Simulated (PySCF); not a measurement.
**GeCl₄: electronic excitations at several levels of theory**

How much do the electronic excitations of GeCl₄ (`[Cl][Ge]([Cl])([Cl])[Cl]`) depend on the level of theory, and what does each level cost?

Programs: PySCF 2.14.0, with density-fitted response routines of our own. Each step states its level of theory. These are calculated values for one molecule in the gas phase, unless marked as measured. Atoms count from 0, in the outputs and in this text.

**What was measured.**

NIST CCCBDB Release 22 (SRD 101), experimental polarizabilities reports, for the gas: polarisability 12.49 Å³.

The results are compared with them further down.

## 1. The molecule as given

5 atoms, charge 0, multiplicity 1; geometry from: GFN2-xTB.

Bonds of the start (Å): Cl0–Ge1 2.13, Ge1–Cl2 2.13, Ge1–Cl3 2.13, Ge1–Cl4 2.13.

## 2. Optimising the geometry at PBE0-D3(BJ)/def2-SVP

The job: settings as JSON, then the geometry in Å.

```
{"job": {"xc": "PBE0", "basis": "def2-SVP", "d3": "d3bj", "grid": 1, "kind": "geom"}, "charge": 0, "multiplicity": 1}
Cl    -0.943580    -1.521010    -1.151700
Ge     0.003220     0.001550    -0.007100
Cl     2.081910    -0.422300     0.144910
Cl    -0.271560     1.883690    -0.959170
Cl    -0.852750     0.063780     1.938700
```

Output:

```text
step   0  E = -3916.28260636  max force = 0.001020
step   1  E = -3916.28261451  max force = 0.000472
step   2  E = -3916.28251342  max force = 0.001886
step   3  E = -3916.28251729  max force = 0.001432
step   4  E = -3916.28252867  max force = 0.001253
step   5  E = -3916.28254323  max force = 0.001018
step   6  E = -3916.28255964  max force = 0.000779
step   7  E = -3916.28257856  max force = 0.000545
step   8  E = -3916.28259771  max force = 0.000267
step   9  E = -3916.28260650  max force = 0.000169
step  10  E = -3916.28260681  max force = 0.000156
optimisation converged
```

It took 59 s on 1 thread, shared host.

Along the way: (the energy doesn't fall at every step)

| step | energy from step 0 (eV) | largest force component (eV/Å) |
| --- | --- | --- |
| 0 | 0.0000 | 0.0525 |
| 1 | -0.0002 | 0.0243 |
| 2 | 0.0025 | 0.0970 |
| 3 | 0.0024 | 0.0736 |
| 4 | 0.0021 | 0.0644 |
| 5 | 0.0017 | 0.0523 |
| 6 | 0.0013 | 0.0401 |
| 7 | 0.0008 | 0.0280 |
| 8 | 0.0002 | 0.0137 |
| 9 | 0.0000 | 0.0087 |
| 10 | 0.0000 | 0.0080 |

Distances of close pairs at the start and the end, largest changes first:

| bond | before (Å) | after (Å) | change (Å) |
| --- | --- | --- | --- |
| Cl0–Ge1 | 2.127 | 2.123 | -0.004 |
| Ge1–Cl3 | 2.127 | 2.123 | -0.004 |
| Ge1–Cl4 | 2.127 | 2.124 | -0.002 |
| Ge1–Cl2 | 2.127 | 2.125 | -0.002 |

The end geometry stands in the next job.

| at the end point | value |
| --- | --- |
| point group (found at 0.08 Å tolerance) | Td |
| rotational constants (GHz, main isotopes) | 1.207, 1.203, 1.195 |
| dipole moment (D) | 0.01 |

## 3. TDDFT and polarisability: PBE0/aug-cc-pVDZ

The job: settings as JSON, then the geometry in Å.

```
{"job": {"kind": "uv", "xc": "PBE0", "basis": "aug-cc-pVDZ"}, "charge": 0, "multiplicity": 1}
Cl    -0.938388    -1.600596    -1.031088
Ge     0.004037     0.002765    -0.006749
Cl     2.095995    -0.348593     0.111281
Cl    -0.343647     1.812040    -1.062057
Cl    -0.800758     0.140095     1.954253
```

Method: TDDFT PBE0/aug-cc-pVDZ, vertical, gas phase, core orbitals frozen in the response.

Output:

```text
coarse grid: 32680 points
cycle   1  E = -3917.0277961225  dE =  2.905e-02  |g| = 5.398e-01  |ddm| = 3.790e+00
cycle   2  E = -3916.9353439762  dE =  9.245e-02  |g| = 7.969e-01  |ddm| = 3.506e+00
cycle   3  E = -3917.1096959284  dE = -1.744e-01  |g| = 5.182e-02  |ddm| = 1.988e+00
cycle   4  E = -3917.1103932591  dE = -6.973e-04  |g| = 1.028e-02  |ddm| = 7.949e-02
cycle   5  E = -3917.1104257105  dE = -3.245e-05  |g| = 1.486e-03  |ddm| = 2.465e-02
cycle   6  E = -3917.1104262190  dE = -5.085e-07  |g| = 2.277e-04  |ddm| = 4.319e-03
final grid: 60024 points
cycle   7  E = -3917.1103387598  dE = -3.892e-09  |g| = 2.712e-04  |ddm| = 1.722e-03
cycle   8  E = -3917.1103387340  dE =  2.576e-08  |g| = 4.060e-04  |ddm| = 1.438e-03
cycle   9  E = -3917.1103387816  dE = -4.754e-08  |g| = 8.996e-06  |ddm| = 8.656e-04
cycle  10  E = -3917.1103387816  dE = -3.820e-11  |g| = 1.985e-06  |ddm| = 2.344e-05
converged SCF energy = -3917.1103387816

Static polarisability (au): isotropic 82.240, principal 81.984 82.300 82.438

Singlet excitations
state   eV       nm        f      main configurations
  1   5.7276    216.5   0.00000   H->L 0.99
  2   5.7318    216.3   0.00000   H-1->L 0.98
  3   5.7343    216.2   0.00000   H-2->L 0.98
  4   6.4125    193.3   0.06692   H-3->L 0.94
  5   6.4190    193.2   0.06769   H-4->L 0.91
  6   6.4206    193.1   0.06790   H-5->L 0.92
  7   6.4900    191.0   0.00005   H-6->L 0.98
  8   6.5033    190.6   0.00006   H-7->L 0.98
  9   8.2795    149.7   0.00000   H->L+1 0.50, H-1->L+1 0.12, H-2->L+2 0.09
 10   8.3273    148.9   0.00211   H-1->L+1 0.62, H->L+1 0.18

Triplet excitations (Tamm-Dancoff, eV): 5.3429 5.3472 5.3494 5.7927
```

Wall time 17 s (1 thread, shared host).

The orbitals next to the gap, with their largest atomic shares:

| orbital | eV | atoms |
| --- | --- | --- |
| HOMO−3 | -10.23 | Cl2 27 %, Cl3 25 %, Cl4 22 % |
| HOMO−2 | -9.70 | Cl4 37 %, Cl3 34 %, Cl2 19 % |
| HOMO−1 | -9.70 | Cl2 37 %, Cl0 33 %, Cl3 27 % |
| HOMO | -9.69 | Cl4 35 %, Cl0 33 %, Cl2 19 % |
| LUMO | -2.56 | Ge1 28 %, Cl2 18 %, Cl3 18 % |
| LUMO+1 | -0.02 | Ge1 45 %, Cl0 15 %, Cl4 14 % |
| LUMO+2 | 0.01 | Ge1 45 %, Cl2 16 %, Cl0 14 % |

With each of the 10 states as a Gaussian band of 0.4 eV half-width at 1/e, the curve within the window shown has maxima at 193 nm (ε 8,200), 149 nm (ε 85) L/(mol cm). Beyond the last state computed it falls off for lack of states. The curve at chosen wavelengths:

nm, ε (L/mol/cm) and a bar:
```
      144         49 
      148         83 
      152         74 
      156         37 
      160         12 
      164          4 
      168         22 
      171         94 
      175        460 ##
      179       1512 ######
      183       3514 #############
      187       6012 ######################
      191       7852 #############################
      195       8077 ##############################
      199       6729 #########################
      203       4655 #################
      207       2732 ##########
      211       1387 #####
      215        620 ##
      218        314 #
      222        116 
      226         39 
      230         12 
      234          4 
      238          1 
      242          0
```

Ground-state properties from the same run:

| property | computed | measured |
| --- | --- | --- |
| dipole moment (D) | 0.01 | – |
| polarisability (Å³) | 12.19 | 12.49 |
| HOMO–LUMO gap (eV) | 7.13 | – |
| −ε(HOMO) (eV) | 9.69 | – |

Measured: gas; NIST CCCBDB Release 22 (SRD 101), experimental polarizabilities.

## 4. TDDFT and polarisability: PBE0/aug-cc-pVTZ

The job: settings as JSON, then the geometry in Å.

```
{"job": {"kind": "uv", "xc": "PBE0", "basis": "aug-cc-pVTZ"}, "charge": 0, "multiplicity": 1}
Cl    -0.938388    -1.600596    -1.031088
Ge     0.004037     0.002765    -0.006749
Cl     2.095995    -0.348593     0.111281
Cl    -0.343647     1.812040    -1.062057
Cl    -0.800758     0.140095     1.954253
```

Level: TDDFT PBE0/aug-cc-pVTZ, vertical, gas phase, core orbitals frozen in the response.

Output:

```text
coarse grid: 32680 points
cycle   1  E = -3917.1401332977  dE =  1.137e-02  |g| = 7.462e-01  |ddm| = 3.894e+00
cycle   2  E = -3917.0032885752  dE =  1.368e-01  |g| = 1.107e+00  |ddm| = 2.077e+00
cycle   3  E = -3917.2406085214  dE = -2.373e-01  |g| = 9.390e-02  |ddm| = 1.209e+00
cycle   4  E = -3917.2425613866  dE = -1.953e-03  |g| = 2.644e-02  |ddm| = 1.424e-01
cycle   5  E = -3917.2427640930  dE = -2.027e-04  |g| = 1.257e-03  |ddm| = 3.633e-02
cycle   6  E = -3917.2427645741  dE = -4.811e-07  |g| = 2.479e-04  |ddm| = 3.190e-03
final grid: 60024 points
cycle   7  E = -3917.2426622481  dE = -4.167e-08  |g| = 1.891e-04  |ddm| = 2.241e-03
cycle   8  E = -3917.2426622511  dE = -2.976e-09  |g| = 1.445e-04  |ddm| = 4.231e-04
cycle   9  E = -3917.2426622556  dE = -4.429e-09  |g| = 1.810e-05  |ddm| = 1.722e-04
cycle  10  E = -3917.2426622556  dE = -8.913e-11  |g| = 5.668e-06  |ddm| = 2.956e-05
converged SCF energy = -3917.2426622556

Static polarisability (au): isotropic 83.694, principal 83.442 83.752 83.887

Singlet excitations
state   eV       nm        f      main configurations
  1   5.8478    212.0   0.00000   H->L 0.98
  2   5.8520    211.9   0.00000   H-1->L 0.98
  3   5.8544    211.8   0.00001   H-2->L 0.97
  4   6.5084    190.5   0.06791   H-3->L 0.93
  5   6.5150    190.3   0.06868   H-4->L 0.92
  6   6.5168    190.3   0.06888   H-5->L 0.93
  7   6.5839    188.3   0.00005   H-6->L 0.98
  8   6.5970    187.9   0.00007   H-7->L 0.98
  9   8.3065    149.3   0.00000   H->L+1 0.48, H-1->L+1 0.11, H-2->L+2 0.09
 10   8.3546    148.4   0.00175   H-1->L+1 0.62, H->L+1 0.17

Triplet excitations (Tamm-Dancoff, eV): 5.4587 5.4630 5.4652 5.8813
```

Wall time 43 s (1 thread, shared host).

Key values: HOMO -9.70 eV, LUMO -2.44 eV; lowest singlet 5.85 eV.

## 5. Ultraviolet spectrum: PBE0/def2-TZVPD

The job: settings as JSON, then the geometry in Å.

```
{"job": {"kind": "uv", "xc": "PBE0", "basis": "def2-TZVPD"}, "charge": 0, "multiplicity": 1}
Cl    -0.938388    -1.600596    -1.031088
Ge     0.004037     0.002765    -0.006749
Cl     2.095995    -0.348593     0.111281
Cl    -0.343647     1.812040    -1.062057
Cl    -0.800758     0.140095     1.954253
```

With the program's defaults for keys left out, this is: TDDFT PBE0/def2-TZVPD, vertical, gas phase, core orbitals frozen in the response.

Output:

```text
coarse grid: 32680 points
cycle   1  E = -3917.0661217534  dE = -1.543e-03  |g| = 8.872e-01  |ddm| = 2.049e+00
cycle   2  E = -3916.9096884943  dE =  1.564e-01  |g| = 1.344e+00  |ddm| = 1.378e+00
cycle   3  E = -3917.1751415979  dE = -2.655e-01  |g| = 9.998e-02  |ddm| = 8.765e-01
cycle   4  E = -3917.1768874844  dE = -1.746e-03  |g| = 4.063e-02  |ddm| = 8.465e-02
cycle   5  E = -3917.1773435846  dE = -4.561e-04  |g| = 3.592e-03  |ddm| = 3.504e-02
cycle   6  E = -3917.1773469431  dE = -3.358e-06  |g| = 1.258e-03  |ddm| = 4.338e-03
final grid: 60024 points
cycle   7  E = -3917.1772274633  dE = -1.578e-07  |g| = 9.506e-04  |ddm| = 2.383e-03
cycle   8  E = -3917.1772275237  dE = -6.040e-08  |g| = 7.154e-04  |ddm| = 1.472e-03
cycle   9  E = -3917.1772276031  dE = -7.942e-08  |g| = 6.244e-05  |ddm| = 6.450e-04
cycle  10  E = -3917.1772276037  dE = -5.330e-10  |g| = 4.148e-06  |ddm| = 3.666e-05
converged SCF energy = -3917.1772276037

Static polarisability (au): isotropic 84.027, principal 83.778 84.085 84.219

Singlet excitations
state   eV       nm        f      main configurations
  1   5.8376    212.4   0.00000   H->L 0.98
  2   5.8419    212.2   0.00000   H-1->L 0.98
  3   5.8443    212.1   0.00001   H-2->L 0.97
  4   6.4949    190.9   0.06623   H-3->L 0.93
  5   6.5015    190.7   0.06699   H-4->L 0.92
  6   6.5033    190.6   0.06718   H-5->L 0.93
  7   6.5725    188.6   0.00005   H-6->L 0.98
  8   6.5856    188.3   0.00006   H-7->L 0.97
  9   8.2608    150.1   0.00000   H->L+1 0.47, H-1->L+1 0.11, H-2->L+2 0.09
 10   8.3143    149.1   0.00117   H-1->L+1 0.56, H->L+1 0.15, H->L+2 0.09

Triplet excitations (Tamm-Dancoff, eV): 5.4432 5.4475 5.4498 5.8648
```

Run time: 36 s. Hardware: 1 thread, shared host.

In short: HOMO -9.70 eV, LUMO -2.44 eV; lowest singlet 5.84 eV.

## 6. Run by run: electronic excitations

Excitations and ground-state properties, with basis size and wall time:

| run | lowest singlet (eV) | brightest (eV) | f | gap (eV) | α (Å³) | μ (D) | functions | time |
| --- | --- | --- | --- | --- | --- | --- | --- | --- |
| PBE0/aug-cc-pVDZ | 5.73 | 6.42 | 0.068 | 7.13 | 12.19 | 0.01 | 144 | 17 s |
| PBE0/aug-cc-pVTZ | 5.85 | 6.52 | 0.069 | 7.26 | 12.40 | 0.01 | 259 | 43 s |
| PBE0/def2-TZVPD | 5.84 | 6.50 | 0.067 | 7.25 | 12.45 | 0.01 | 238 | 36 s |

Measured polarisability: 12.49 Å³ (gas; NIST CCCBDB Release 22 (SRD 101), experimental polarizabilities).

## 7. Outcome

| quantity | value |
| --- | --- |
| rotational constants (main isotopes) | 1.21, 1.20, 1.20 GHz |
| lowest singlet (PBE0/aug-cc-pVDZ) | 5.73 eV (216 nm), f = 0.000 |
| brightest single state of those computed | state 6, 6.42 eV, f = 0.068 |
| lowest triplet | 5.34 eV |
| range of the lowest singlet | 5.73 to 5.85 eV |

Single values in the summary come from the first run of each kind that ended normally (PBE0/aug-cc-pVDZ), which need not be the best level. With PBE0/def2-SVP, its start was all but relaxed already: 10 steps gained 0.0 meV. The lowest singlet, at 5.73 eV, is HOMO→LUMO 0.99 and is dark; of the 10 states computed, the strongest absorption comes from states 4 to 6 together at 6.42 eV. The lowest triplet lies 0.38 eV below the lowest singlet (triplets in Tamm-Dancoff, singlets in full TDDFT). The polarisability is 2 % below the measured 12.49 Å³. The lowest singlet runs from 5.73 eV (PBE0/aug-cc-pVDZ) to 5.85 eV (PBE0/aug-cc-pVTZ), while the orbital gap spans 7.13 to 7.26 eV. The lowest state need not be the same one in every run. For the measured polarisability, PBE0/def2-TZVPD misses least (0.04 Å³, 36 s) and PBE0/aug-cc-pVDZ most (0.30 Å³, 17 s). One molecule ranks no method: errors cancel, and vibration and temperature are missing from all runs.
